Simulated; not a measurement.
# Au: one atom moved over a plane

This session takes Au and sets out to map the energy of atom 1 (Au) over a plane.

Program: an electronic-structure code. Level of theory: DFT PBEsol, scalar-relativistic, plane waves, PAW. These are calculated values, not measurements.

5 further runs of the same task are left out: 2 that didn't finish, 3 set aside as unsound or not needed. Runs told in other sessions of the task aren't counted.

## Step 1: The system as given

The structure is hexagonal, space group P6_3/mmc (No. 194). Conventional cell: a = 2.865 Å, b = 2.865 Å, c = 4.791 Å, α = 90.00°, β = 90.00°, γ = 120.00°. Around Au (site symmetry -6m2) lie 12 Au at 2.87 to 2.91 Å.

Coordinates:

```cif
data_structure
_symmetry_space_group_name_H-M 'P 1'
_symmetry_Int_Tables_number 1
_cell_length_a 2.8652
_cell_length_b 2.8652
_cell_length_c 4.7906
_cell_angle_alpha 90.000
_cell_angle_beta 90.000
_cell_angle_gamma 120.000
_cell_volume 34.06
loop_
_atom_site_label
_atom_site_type_symbol
_atom_site_fract_x
_atom_site_fract_y
_atom_site_fract_z
_atom_site_occupancy
Au1 Au 0.33333 0.66667 0.75000 1
Au2 Au 0.66667 0.33333 0.25000 1
```

It is the result of an earlier relaxation at this level (volume 17.03 Å³/atom; gap on the mesh: none (metal)).

## Step 2: The reference cell

The reference gives a free energy of -26014.1862 eV, pressure 0.01 GPa, largest force 0.000 eV/Å and gap on the mesh none (metal). It was computed beforehand with the settings of the runs below.

## Step 3: The scan: one atom moved over a plane

Atom 1 (Au) is moved by p along (0.707, 0.707, 0.000) and q along (0.000, 0.000, 1.000) (Å), all else fixed; its images in the other cells move with it. Points alike by symmetry are run once.

## Step 4: At p = -0.450, q = -0.450

Input file input.yaml:

```yaml
crystal:
  lattice:
    - [2.865190121, 0.0, 0.0]
    - [-1.4325950605, 2.4813274315, 0.0]
    - [0.0, 0.0, 4.7905780137]
  atoms:
    - { symbol: Au, position: [0.1581582975, 0.5384296402, 0.6560656149] }
    - { symbol: Au, position: [0.6666666667, 0.3333333333, 0.25] }
basis:
  ecutwfc: 420
kpoints:
  mp_grid: { grid: [24, 24, 12] }
hamiltonian:
  xc: pbesol
scf:
  occupations: { method: gaussian, width: 0.15 }
output:
  forces: true
  stress: true
  eigenvalues: true
```

On the command line:

```console
> dft run input.yaml --threads 2 --pin off --max-ram 5120MiB --backend cpu --events-out ev --progress --plain --runs-dir out
```

The program printed (excerpt; [...] marks lines left out):

```text
Warning: RAYON_NUM_THREADS=2 ignored (pool sized by the plan → 2); use --threads N
[...]
Pseudopotentials: kind: paw
Pseudopotential: Au, paw, valence charge 19, recommended cutoff 420 eV (normal), Au.paw
Functional definition: PBEsol
[...]
Crystal: 2 atoms, lattice volume = 34.058 Å³
Basis set: ecut = 420 eV, 677 PW (Γ), exchange–correlation on 40×40×72 points (8 copies of the dense FFT grid, shifted against one another)
Bands: 23, of which v1, the nominal top of the filled ones, is band 19 counted from 1 (18 counted from 0)
Symmetry: 2 space group operations
Space group: P-1 (ITA 2), of the structure as read, at distance tolerance 3.2e-5 Å
k-points: 3460 of 6912
[...]
SCF iter   1: F=—  HF=-26012.741095 eV  |F-HF|=—  |Δ(HF+E_count)|=         —  Δρ=7.14e-3  dr2=1.61e-2  ethr=1.77e-3  ⟨swp⟩=4.5  Hψ=295710  notcnv=0
[...]
SCF iter   6: F=-26012.737619 eV  HF=-26012.737619 eV  |F-HF|=4.88e-9  |Δ(HF+E_count)|=   5.64e-8  Δρ=8.15e-6  dr2=2.27e-8  ethr=2.63e-10  ⟨swp⟩=5.3  Hψ=312164  notcnv=0
[...]
SCF converged after 6 iterations
Free energy (F): -26012.737619 eV
[...]
E sigma→0 (E₀):  -26012.734391 eV
Entropy (-TS):   -0.006456 eV (-3.228 meV/atom)
Fermi energy:    20.564926 eV
[...]
--- Forces (eV/Å), atoms counted from 1 ---
  atom   1  Au     2.28877154     1.13788383     7.18278196
  atom   2  Au    -2.28877154    -1.13788383    -7.18278196
[...]
--- Stress (GPa, compression-positive) ---
       24.479695       5.829718      20.924698
        5.829718      10.433643      10.961172
       20.924698      10.961171      51.341070
  P = ⅓ Tr σ = 28.7515 GPa (287.515 kbar)
--- Band table (eV; the first three rows and the last of 3460) ---
  k-point 0: bands = ["-85.1458", "-85.0840", "-36.9933", "-36.4847", "-36.4177", "-36.4087", "-36.3869", "-36.2936", "10.2677", "12.5936", "14.4149", "15.3050", "15.4205", "15.6088", "16.4268", "16.6590", "17.6933", "17.9492", "18.9458", "19.8251", "22.7592", "34.5795", "36.1595"]
[...]
```

Wall time 28 s (2 threads of Intel Xeon 6975P-C (Granite Rapids), shared host); peak memory 2.1 GiB.

## Step 5: Variant: dr2_threshold 1.0e-05

input.yaml, as its differences from that of step 4:

```diff
@@ -16,5 +16,6 @@
   occupations: { method: gaussian, width: 0.15 }
+  convergence: { dr2_threshold: 1.0e-05 }
 output:
   forces: true
+  eigenvalues: true
   stress: true
-  eigenvalues: true
```

On the command line:

```console
> dft run input.yaml --threads 2 --pin off --max-ram 5120MiB --backend cpu --events-out ev --progress --plain --runs-dir out
```

The program printed (excerpt; [...] marks lines left out):

```text
Warning: scf.convergence.dr2_threshold = 1e-5 eV is looser than this run's default, which is 1e-7 eV or tighter. The error in the forces grows as the threshold's square root, so leave the key out unless less accurate forces are enough
Warning: output.stress: scf.convergence.dr2_threshold = 1e-5 eV is looser than the 2e-10 eV advised for a printed stress (1e-10 eV for each atom of the cell: 2). What an SCF threshold leaves in a stress goes as its square root, and in the free energy as the threshold itself, and one [...]
Warning: RAYON_NUM_THREADS=2 ignored (pool sized by the plan → 2); use --threads N
[...]
[... 3 set-up lines as earlier in the session ...]
[...]
Crystal: 2 atoms, lattice volume = 34.058 Å³
Basis set: ecut = 420 eV, 677 PW (Γ), exchange–correlation on 40×40×72 points (8 copies of the dense FFT grid, shifted against one another)
Bands: 23, of which v1, the nominal top of the filled ones, is band 19 counted from 1 (18 counted from 0)
[... 2 set-up lines as earlier in the session ...]
k-points: 3460 of 6912
[...]
SCF iter   1: F=—  HF=-26012.741095 eV  |F-HF|=—  |Δ(HF+E_count)|=         —  Δρ=7.14e-3  dr2=1.61e-2  ethr=1.77e-3  ⟨swp⟩=4.5  Hψ=295710  notcnv=0
[...]
SCF iter   6: F=-26012.737619 eV  HF=-26012.737619 eV  |F-HF|=4.94e-9  |Δ(HF+E_count)|=   5.65e-8  Δρ=8.15e-6  dr2=2.28e-8  ethr=1.22e-9  ⟨swp⟩=2.4  Hψ=234819  notcnv=0
[...]
SCF converged after 6 iterations
Free energy (F): -26012.737619 eV
[...]
E sigma→0 (E₀):  -26012.734391 eV
Entropy (-TS):   -0.006456 eV (-3.228 meV/atom)
Fermi energy:    20.564926 eV
[...]
--- Forces (eV/Å), atoms counted from 1 ---
  atom   1  Au     2.28877949     1.13788726     7.18279791
  atom   2  Au    -2.28877949    -1.13788726    -7.18279791
[...]
--- Stress (GPa, compression-positive) ---
       24.479760       5.829697      20.924695
        5.829697      10.433800      10.961168
       20.924694      10.961167      51.341184
  P = ⅓ Tr σ = 28.7516 GPa (287.516 kbar)
--- Band table (eV; the first three rows and the last of 3460) ---
  k-point 0: bands = ["-85.1458", "-85.0840", "-36.9933", "-36.4847", "-36.4177", "-36.4087", "-36.3869", "-36.2936", "10.2677", "12.5936", "14.4149", "15.3050", "15.4205", "15.6088", "16.4268", "16.6590", "17.6933", "17.9492", "18.9458", "19.8251", "22.7592", "34.5795", "36.1595"]
[...]
```

Wall time 30 s (2 threads of Intel Xeon 6975P-C (Granite Rapids), shared host); peak memory 2 GiB.

| run | ending | energy change | pressure (GPa) | gap (eV) | force (eV/Å) | cycles | time |
| --- | --- | --- | --- | --- | --- | --- | --- |
| step 4 | converged | 0 | 28.8 | 0.00 | 7.62 | 6 | 28 s |
| variant | converged | 0.0 meV/atom | 28.8 | 0.00 | 7.62 | 6 | 30 s |

Energy and cycle count are those of the reference, so the change (convergence setting) left the result and the number of cycles as they were.

## Step 6: Point p = -0.450, q = 0.000

input.yaml, as its differences from that of step 4:

```diff
@@ -6,3 +6,3 @@
   atoms:
-    - { symbol: Au, position: [0.1581582975, 0.5384296402, 0.6560656149] }
+    - { symbol: Au, position: [0.1581582975, 0.5384296402, 0.75] }
     - { symbol: Au, position: [0.6666666667, 0.3333333333, 0.25] }
```

On the command line:

```console
> dft run input.yaml --threads 2 --pin off --max-ram 5120MiB --backend cpu --events-out ev --progress --plain --runs-dir out
```

The program printed (excerpt; [...] marks lines left out):

```text
Warning: RAYON_NUM_THREADS=2 ignored (pool sized by the plan → 2); use --threads N
[...]
[... 3 set-up lines as earlier in the session ...]
[...]
Crystal: 2 atoms, lattice volume = 34.058 Å³
Basis set: ecut = 420 eV, 677 PW (Γ), exchange–correlation on 40×40×72 points (8 copies of the dense FFT grid, shifted against one another)
Bands: 23, of which v1, the nominal top of the filled ones, is band 19 counted from 1 (18 counted from 0)
Symmetry: 4 space group operations
Space group: P21/m (ITA 11), of the structure as read, at distance tolerance 3.2e-5 Å
k-points: 2030 of 6912
[...]
SCF iter   1: F=—  HF=-26014.094843 eV  |F-HF|=—  |Δ(HF+E_count)|=         —  Δρ=7.15e-3  dr2=1.60e-2  ethr=1.77e-3  ⟨swp⟩=4.3  Hψ=171596  notcnv=0
[...]
SCF iter   6: F=-26014.091118 eV  HF=-26014.091118 eV  |F-HF|=6.04e-10  |Δ(HF+E_count)|=   2.66e-8  Δρ=4.81e-6  dr2=6.59e-9  ethr=2.63e-10  ⟨swp⟩=4.7  Hψ=164136  notcnv=0
[...]
SCF converged after 6 iterations
Free energy (F): -26014.091118 eV
[...]
E sigma→0 (E₀):  -26014.086878 eV
Entropy (-TS):   -0.008480 eV (-4.240 meV/atom)
Fermi energy:    20.441478 eV
[...]
--- Forces (eV/Å), atoms counted from 1 ---
  atom   1  Au     0.49876843     0.20404549     0.00000000
  atom   2  Au    -0.49876843    -0.20404549     0.00000000
[...]
--- Stress (GPa, compression-positive) ---
        1.074798       0.943887       0.000000
        0.943887      -1.015624       0.000000
        0.000000       0.000000       7.632983
  P = ⅓ Tr σ = 2.5641 GPa (25.641 kbar)
--- Band table (eV; the first three rows and the last of 2030) ---
  k-point 0: bands = ["-85.0509", "-85.0361", "-36.6001", "-36.3967", "-36.3486", "-36.3396", "-36.3339", "-36.3331", "10.5279", "13.1044", "15.1103", "15.8481", "16.0504", "16.0558", "16.4419", "16.4724", "17.4778", "17.6909", "18.5815", "19.2841", "23.3994", "34.8650", "36.2278"]
[...]
```

It took 17 s on 2 threads of Intel Xeon 6975P-C (Granite Rapids), shared host; peak memory 1.4 GiB.

## Step 7: p = 0.000, q = -0.450

input.yaml, as its differences from that of step 6:

```diff
@@ -6,3 +6,3 @@
   atoms:
-    - { symbol: Au, position: [0.1581582975, 0.5384296402, 0.75] }
+    - { symbol: Au, position: [0.3333333333, 0.6666666667, 0.6560656149] }
     - { symbol: Au, position: [0.6666666667, 0.3333333333, 0.25] }
```

On the command line:

```console
> dft run input.yaml --threads 2 --pin off --max-ram 5120MiB --backend cpu --events-out ev --progress --plain --runs-dir out
```

The program printed (excerpt; [...] marks lines left out):

```text
Warning: RAYON_NUM_THREADS=2 ignored (pool sized by the plan → 2); use --threads N
[...]
[... 3 set-up lines as earlier in the session ...]
[...]
Crystal: 2 atoms, lattice volume = 34.058 Å³
Basis set: ecut = 420 eV, 677 PW (Γ), exchange–correlation on 40×40×72 points (8 copies of the dense FFT grid, shifted against one another)
Bands: 23, of which v1, the nominal top of the filled ones, is band 19 counted from 1 (18 counted from 0)
Symmetry: 12 space group operations
Space group: P-3m1 (ITA 164), of the structure as read, at distance tolerance 3.2e-5 Å
k-points: 667 of 6912
[...]
SCF iter   1: F=—  HF=-26013.237558 eV  |F-HF|=—  |Δ(HF+E_count)|=         —  Δρ=7.08e-3  dr2=1.52e-2  ethr=1.77e-3  ⟨swp⟩=4.4  Hψ=57105  notcnv=0
[...]
SCF iter   6: F=-26013.234090 eV  HF=-26013.234090 eV  |F-HF|=2.90e-9  |Δ(HF+E_count)|=   2.56e-8  Δρ=6.42e-6  dr2=1.40e-8  ethr=2.63e-10  ⟨swp⟩=5.2  Hψ=60198  notcnv=0
[...]
SCF converged after 6 iterations
Free energy (F): -26013.234090 eV
[...]
E sigma→0 (E₀):  -26013.230484 eV
Entropy (-TS):   -0.007211 eV (-3.606 meV/atom)
Fermi energy:    20.519737 eV
[...]
--- Forces (eV/Å), atoms counted from 1 ---
  atom   1  Au     0.00000000     0.00000000     4.97450306
  atom   2  Au     0.00000000    -0.00000000    -4.97450306
[...]
--- Stress (GPa, compression-positive) ---
       17.298620       0.000000      -0.000000
       -0.000000      17.298620       0.000000
        0.000000       0.000000      30.330566
  P = ⅓ Tr σ = 21.6426 GPa (216.426 kbar)
--- Band table (eV; the first three rows and the last of 667) ---
  k-point 0: bands = ["-85.0902", "-85.0518", "-36.7289", "-36.4514", "-36.4514", "-36.3555", "-36.3555", "-36.3298", "10.2492", "12.6188", "15.3654", "15.3654", "15.4059", "15.4059", "15.9651", "17.1568", "17.1568", "18.6648", "18.6648", "19.7889", "22.4564", "34.5105", "37.1652"]
[...]
```

Run time: 6.6 s. Hardware: 2 threads of Intel Xeon 6975P-C (Granite Rapids), shared host; peak memory 0.68 GiB.

## Step 8: Point p = 0.450, q = -0.450

input.yaml, as its differences from that of step 7:

```diff
@@ -6,3 +6,3 @@
   atoms:
-    - { symbol: Au, position: [0.3333333333, 0.6666666667, 0.6560656149] }
+    - { symbol: Au, position: [0.5085083692, 0.7949036931, 0.6560656149] }
     - { symbol: Au, position: [0.6666666667, 0.3333333333, 0.25] }
@@ -20 +20,5 @@
   eigenvalues: true
+  write_density: true
+  write_potential: true
+  elf: true
+  volumetric_format: npy
```

On the command line:

```console
> dft run input.yaml --threads 2 --pin off --max-ram 5120MiB --backend cpu --events-out ev --progress --plain --runs-dir out
```

The program printed (excerpt; [...] marks lines left out):

```text
Warning: RAYON_NUM_THREADS=2 ignored (pool sized by the plan → 2); use --threads N
[...]
[... 3 set-up lines as earlier in the session ...]
[...]
Crystal: 2 atoms, lattice volume = 34.058 Å³
Basis set: ecut = 420 eV, 677 PW (Γ), exchange–correlation on 40×40×72 points (8 copies of the dense FFT grid, shifted against one another)
Bands: 23, of which v1, the nominal top of the filled ones, is band 19 counted from 1 (18 counted from 0)
[... 2 set-up lines as earlier in the session ...]
k-points: 3460 of 6912
[...]
SCF iter   1: F=—  HF=-26012.981118 eV  |F-HF|=—  |Δ(HF+E_count)|=         —  Δρ=7.13e-3  dr2=1.60e-2  ethr=1.77e-3  ⟨swp⟩=4.5  Hψ=295506  notcnv=0
[...]
SCF iter   6: F=-26012.977540 eV  HF=-26012.977540 eV  |F-HF|=9.07e-9  |Δ(HF+E_count)|=   3.53e-8  Δρ=7.74e-6  dr2=2.58e-8  ethr=2.63e-10  ⟨swp⟩=9.0  Hψ=510147  notcnv=0
[...]
SCF converged after 6 iterations
Free energy (F): -26012.977540 eV
[...]
E sigma→0 (E₀):  -26012.974196 eV
Entropy (-TS):   -0.006687 eV (-3.343 meV/atom)
Fermi energy:    20.567327 eV
[...]
--- Forces (eV/Å), atoms counted from 1 ---
  atom   1  Au    -0.07531345    -1.18658902     6.19444910
  atom   2  Au     0.07531345     1.18658902    -6.19444910
[...]
--- Stress (GPa, compression-positive) ---
       11.151339      -7.733336      -1.666279
       -7.733336      24.238892     -11.250777
       -1.666278     -11.250776      41.173642
  P = ⅓ Tr σ = 25.5213 GPa (255.213 kbar)
--- Band table (eV; the first three rows and the last of 3460) ---
  k-point 0: bands = ["-85.1310", "-85.0801", "-36.8646", "-36.5455", "-36.4072", "-36.3806", "-36.3780", "-36.3265", "10.2571", "12.5509", "14.7138", "15.2077", "15.3097", "15.7139", "16.5072", "16.6702", "17.5461", "17.8519", "19.3174", "19.8146", "22.6489", "34.4258", "35.9782"]
[...]
```

Wall time 39 s (2 threads of Intel Xeon 6975P-C (Granite Rapids), shared host); peak memory 2 GiB.

Density in a lattice plane of the grid's cell (edges 2.87 and 4.79 Å, at 0.333 of the third edge), which holds Au.

Ten even steps from '0' (0.09 e/Å³) to '9' (14.41 e/Å³):
```
00000000000000
00000000000000
00000000000000
00000000000000
00000000000000
00000000000000
00000000000000
00000000000000
00000000000000
00000000000000
00000000000000
00000001122100
00000012455320
00000024688631
00000125899742
00000024688631
00000012455320
00000001122100
00000000000000
00000000000000
```
Columns run along the first of these edges and rows up along the second, over one cell in 14 and 20 even steps from the bottom left corner. Atoms in the plane (fractional): Au at (0.67, 0.25).

ELF in the same plane.

Values, 12 rows by 8 columns:
```
0.13 0.12 0.13 0.15 0.16 0.17 0.16 0.14
0.17 0.18 0.19 0.19 0.19 0.18 0.18 0.17
0.20 0.22 0.24 0.23 0.21 0.20 0.21 0.20
0.21 0.24 0.26 0.25 0.22 0.21 0.21 0.21
0.20 0.22 0.24 0.23 0.22 0.22 0.22 0.21
0.19 0.19 0.20 0.22 0.24 0.25 0.24 0.22
0.23 0.18 0.20 0.26 0.37 0.44 0.43 0.34
0.32 0.21 0.23 0.39 0.55 0.62 0.60 0.51
0.37 0.22 0.25 0.44 0.60 0.75 0.71 0.55
0.33 0.22 0.24 0.40 0.56 0.62 0.60 0.52
0.24 0.18 0.20 0.28 0.40 0.47 0.45 0.36
0.15 0.13 0.14 0.18 0.22 0.24 0.23 0.20
```
Columns run along the first of these edges and rows up along the second, over one cell in 8 and 12 even steps from the bottom left corner. Atoms in the plane (fractional): Au at (0.67, 0.25).

Both are smooth fields of the valence electrons: close to the nuclei they are not physical.

## Step 9: Changing settings: xc lda, ecutwfc left out

input.yaml, as its differences from that of step 8:

```diff
@@ -8,4 +8,2 @@
     - { symbol: Au, position: [0.6666666667, 0.3333333333, 0.25] }
-basis:
-  ecutwfc: 420
 kpoints:
@@ -13,3 +11,3 @@
 hamiltonian:
-  xc: pbesol
+  xc: lda
 scf:
@@ -18,7 +16,3 @@
   forces: true
+  eigenvalues: true
   stress: true
-  eigenvalues: true
-  write_density: true
-  write_potential: true
-  elf: true
-  volumetric_format: npy
```

On the command line:

```console
> dft run input.yaml --threads 2 --pin off --max-ram 5120MiB --backend cpu --events-out ev --progress --plain --runs-dir out
```

The program printed (excerpt; [...] marks lines left out):

```text
Warning: RAYON_NUM_THREADS=2 ignored (pool sized by the plan → 2); use --threads N
[...]
[... 2 set-up lines as earlier in the session ...]
Functional definition: SPW92
[...]
Crystal: 2 atoms, lattice volume = 34.058 Å³
Basis set: ecut = 420 eV, 677 PW (Γ)
Bands: 23, of which v1, the nominal top of the filled ones, is band 19 counted from 1 (18 counted from 0)
[... 2 set-up lines as earlier in the session ...]
k-points: 3460 of 6912
[...]
SCF iter   1: F=—  HF=-25728.747405 eV  |F-HF|=—  |Δ(HF+E_count)|=         —  Δρ=8.47e-3  dr2=1.70e-2  ethr=1.77e-3  ⟨swp⟩=4.5  Hψ=295935  notcnv=0
[...]
SCF iter   6: F=-25728.742956 eV  HF=-25728.742956 eV  |F-HF|=9.35e-9  |Δ(HF+E_count)|=   2.47e-8  Δρ=6.55e-6  dr2=1.83e-8  ethr=2.63e-10  ⟨swp⟩=4.9  Hψ=291132  notcnv=0
[...]
SCF converged after 6 iterations
Free energy (F): -25728.742956 eV
[...]
E sigma→0 (E₀):  -25728.739600 eV
Entropy (-TS):   -0.006711 eV (-3.356 meV/atom)
Fermi energy:    20.365282 eV
[...]
--- Forces (eV/Å), atoms counted from 1 ---
  atom   1  Au    -0.06412072    -1.14890178     5.91831860
  atom   2  Au     0.06412072     1.14890178    -5.91831860
[...]
--- Stress (GPa, compression-positive) ---
        6.638439      -7.335286      -1.621309
       -7.335286      19.105837     -11.059774
       -1.621309     -11.059774      36.237252
  P = ⅓ Tr σ = 20.6605 GPa (206.605 kbar)
--- Band table (eV; the first three rows and the last of 3460) ---
  k-point 0: bands = ["-85.4281", "-85.3777", "-37.0840", "-36.7651", "-36.6261", "-36.5995", "-36.5977", "-36.5466", "10.0422", "12.3499", "14.5126", "15.0070", "15.1119", "15.5148", "16.3107", "16.4723", "17.3521", "17.6611", "19.1224", "19.6411", "22.4083", "34.2884", "35.8202"]
[...]
```

Wall time 31 s (2 threads of Intel Xeon 6975P-C (Granite Rapids), shared host); peak memory 2.1 GiB.

| run | ending | energy change | pressure (GPa) | gap (eV) | force (eV/Å) | cycles | time |
| --- | --- | --- | --- | --- | --- | --- | --- |
| step 8 | converged | - | 25.5 | 0.00 | 6.31 | 6 | 39 s |
| variant | converged | not comparable | 20.7 | 0.00 | 6.03 | 6 | 31 s |

A change of functional puts the total energy on another scale; the pressure goes from 25.5 to 20.7 GPa and the largest force goes from 6.31 to 6.03 eV/Å. At this fixed cell a lower pressure means that this functional prefers a smaller volume than the reference.

## Step 10: At p = 0.450, q = 0.000

input.yaml, as its differences from that of step 8:

```diff
@@ -6,3 +6,3 @@
   atoms:
-    - { symbol: Au, position: [0.5085083692, 0.7949036931, 0.6560656149] }
+    - { symbol: Au, position: [0.5085083692, 0.7949036931, 0.75] }
     - { symbol: Au, position: [0.6666666667, 0.3333333333, 0.25] }
@@ -20,5 +20 @@
   eigenvalues: true
-  write_density: true
-  write_potential: true
-  elf: true
-  volumetric_format: npy
```

On the command line:

```console
> dft run input.yaml --threads 2 --pin off --max-ram 5120MiB --backend cpu --events-out ev --progress --plain --runs-dir out
```

The program printed (excerpt; [...] marks lines left out):

```text
[...]
SCF converged after 6 iterations
Free energy (F): -26014.153105 eV
[...]
E sigma→0 (E₀):  -26014.149173 eV
Entropy (-TS):   -0.007864 eV (-3.932 meV/atom)
Fermi energy:    20.449038 eV
[...]
--- Forces (eV/Å), atoms counted from 1 ---
  atom   1  Au     0.06041891    -0.22754230     0.00000000
  atom   2  Au    -0.06041891     0.22754230     0.00000000
[...]
--- Stress (GPa, compression-positive) ---
       -0.846030      -1.088985       0.000000
       -1.088985       1.135325       0.000000
        0.000000       0.000000       3.516202
  P = ⅓ Tr σ = 1.2685 GPa (12.685 kbar)
--- Band table (eV; the first three rows and the last of 2030) ---
  k-point 0: bands = ["-85.0497", "-85.0369", "-36.5790", "-36.4019", "-36.3464", "-36.3398", "-36.3396", "-36.3345", "10.5253", "13.0517", "15.1289", "15.7678", "16.0972", "16.2654", "16.2908", "16.4189", "17.4869", "17.7341", "18.8297", "19.2729", "23.3522", "34.7197", "35.9857"]
[...]
```

Run time: 19 s. Hardware: 2 threads of Intel Xeon 6975P-C (Granite Rapids), shared host; peak memory 1.4 GiB.

(Part 1 of 2 ends here.)
